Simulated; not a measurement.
# Zn3InGaO6: Hf on a Ga site, part 3 of 4

Aim: put Hf on a Ga site into a supercell of Zn3InGaO6 (R3m host), relax it, and see where its spin, its levels and any extra charge sit.

DFT PBE, scalar-relativistic, plane waves, PAW.

## 5. Energy-resolved densities of the defect cell

input.yaml reads:

```yaml
crystal:
  lattice:
    - [-3.336978, -5.779815, 1.0e-06]
    - [3.336978, -5.779815, 1.0e-06]
    - [0.0, -1.926605, 14.041519]
  atoms:
    - { symbol: Zn, position: [0.86838492, 0.8698465328, 0.7851324361] }
    - { symbol: Zn, position: [0.8666346997, 0.3702972192, 0.7858634556] }
    - { symbol: Zn, position: [0.3694139101, 0.8675769372, 0.7858825642] }
    - { symbol: Zn, position: [0.3690565324, 0.3707656513, 0.785962464] }
    - { symbol: Zn, position: [0.6295815588, 0.6299571231, 0.2213068025] }
    - { symbol: Zn, position: [0.6230142704, 0.1342452388, 0.2182437523] }
    - { symbol: Zn, position: [0.1333733054, 0.6229975171, 0.2182547325] }
    - { symbol: Zn, position: [0.1343639356, 0.1336503379, 0.2180031536] }
    - { symbol: Zn, position: [0.5666541604, 0.5670535056, 0.5985452701] }
    - { symbol: Zn, position: [0.5583786592, 0.070619465, 0.603132778] }
    - { symbol: Zn, position: [0.0695052353, 0.5586616378, 0.6030321855] }
    - { symbol: Zn, position: [0.0708101566, 0.0701576682, 0.6030014669] }
    - { symbol: In, position: [0.9988188916, 1.0001659636, 0.0023886605] }
    - { symbol: In, position: [0.9984593359, 0.5006518719, 0.0018588096] }
    - { symbol: In, position: [0.4993310771, 0.9997853529, 0.0018656079] }
    - { symbol: In, position: [0.499083084, 0.5004290272, 0.0025632338] }
    - { symbol: Hf, position: [0.9312550971, 0.9317890379, 0.411029519] }
    - { symbol: Ga, position: [0.9283180288, 0.4330989731, 0.4103385213] }
    - { symbol: Ga, position: [0.4333051113, 0.9285095621, 0.410346106] }
    - { symbol: Ga, position: [0.4326813504, 0.4336189623, 0.4103623942] }
    - { symbol: O, position: [0.5429782189, 0.5439236261, 0.7391886241] }
    - { symbol: O, position: [0.5412585457, 0.0441489096, 0.7421174181] }
    - { symbol: O, position: [0.0425230584, 0.5428740011, 0.74198605] }
    - { symbol: O, position: [0.042890604, 0.0438014603, 0.7420034047] }
    - { symbol: O, position: [0.9556721187, 0.956763002, 0.2633560021] }
    - { symbol: O, position: [0.9559534343, 0.4543128516, 0.2690455798] }
    - { symbol: O, position: [0.4547623408, 0.9562230757, 0.2688954551] }
    - { symbol: O, position: [0.4538106857, 0.455543487, 0.268923767] }
    - { symbol: O, position: [0.9061777283, 0.9074238573, 0.5594811475] }
    - { symbol: O, position: [0.9088867437, 0.4071214569, 0.5528177706] }
    - { symbol: O, position: [0.4075609519, 0.9091655264, 0.5529462863] }
    - { symbol: O, position: [0.4062770959, 0.4080164569, 0.5528478308] }
    - { symbol: O, position: [0.5978691188, 0.5982271325, 0.4115421426] }
    - { symbol: O, position: [0.5887704923, 0.1031149599, 0.41113619] }
    - { symbol: O, position: [0.1020351592, 0.5896099021, 0.4112027403] }
    - { symbol: O, position: [0.1028476582, 0.1023404428, 0.4113738942] }
    - { symbol: O, position: [0.6526050995, 0.6536089624, 0.0823285459] }
    - { symbol: O, position: [0.6516650724, 0.1540180524, 0.0808154831] }
    - { symbol: O, position: [0.1523622885, 0.653260981, 0.0808945401] }
    - { symbol: O, position: [0.1530584426, 0.1542239766, 0.0805671777] }
    - { symbol: O, position: [0.8451162407, 0.8464774549, 0.9254460194] }
    - { symbol: O, position: [0.844443415, 0.3464190971, 0.9258198904] }
    - { symbol: O, position: [0.3451991854, 0.8455768123, 0.9258518226] }
    - { symbol: O, position: [0.3452356317, 0.3468213598, 0.9256441541] }
magnetization:
  spin_polarized: true
basis:
  ecutwfc: 420
  fft_grid_basis: typed
kpoints:
  mp_grid: { grid: [2, 2, 1] }
hamiltonian:
  xc: pbe
  pseudopotentials: { kind: paw }
scf:
  occupations: { method: gaussian, width: 0.05 }
  n_extra_bands: 16
output:
  forces: true
  stress: false
  eigenvalues: true
  bader: false
  write_density: false
  volumetric_format: npy
  populations: true
  band_densities:
    - { e_range: [-0.25, 0.25] }
    - { e_range: [-1.2, 0.0] }
    - { e_range: [0.0, 1.2] }
  dos:
    e_range: [-30, 8]
    de: 0.02
    method: { smearing: { sigma: 0.03, scheme: gaussian } }
    projected: { site_lists: { Ga: [Ga], Hf: [Hf], In: [In], O: [O], Zn: [Zn] } }
checkpoint:
  read: start.run
  write: ck
  compress: false
  write_wavefunctions: false
  write_every: 100000
```

On the command line:

```
dft run input.yaml --threads 4 --pin off --max-ram 10240MiB --backend cpu --events-out ev --progress --plain --runs-dir out
```

Log, cut to the lines that bear on the results:

```text
Warning: checkpoint.read: spin seed differs: saved 44c4004f6bb0…, current e16c3c26a139…; the loaded state replaces the seed-built initial guess (but the starting_ns of a DFT+U solve that opens without the state's occupation matrices), so the run may converge into the producing seed's [...]
Warning: RAYON_NUM_THREADS=4 ignored (pool sized by the plan → 4); use --threads N
scf.n_extra_bands = 16 over 203 filled bands (N_el = 405.0): the run solves 219 bands
[...]
Pseudopotentials: kind: paw
Pseudopotential: Zn, paw, valence charge 12, recommended cutoff 420 eV (normal), Zn.paw
[...]
    36      O      6.8701     0.0000
    37      O      6.8724     0.0000
    38      O      6.8726     0.0000
    39      O      6.8723     0.0000
    40      O      6.8627     0.0000
    41      O      6.8636     0.0000
    42      O      6.8634     0.0000
    43      O      6.8655     0.0000
  spilling = 0.006174 (of n_electrons = 405.000000)
--- Band densities, each state counted as filled ---
  window                                       electrons  max residual (eV)  cut levels
  e_range: [-0.25, 0.25]             0.500000 + 0.500000             1.3e-6           0
  e_range: [-1.2, 0]                 0.250000 + 0.250000             6.2e-7           0
  e_range: [0, 1.2]                  2.500000 + 2.500000             2.4e-6           0
```

Run time: 5.8 min. Hardware: 4 threads of Arm Neoverse N1, shared host; peak memory 3.3 GiB.

A state near the Fermi level.

The state is spread through the supercell, as for a shallow or band-like state: about 10 % lies on the atoms within 3.2 Å of the site, which are 15 % of all atoms. Its character is O 2p (30 %), Zn 4s (25 %) and O 2s (15 %). The perfect supercell's gap is 0.9 eV at this level.

(Part 3 of 4 ends here.)
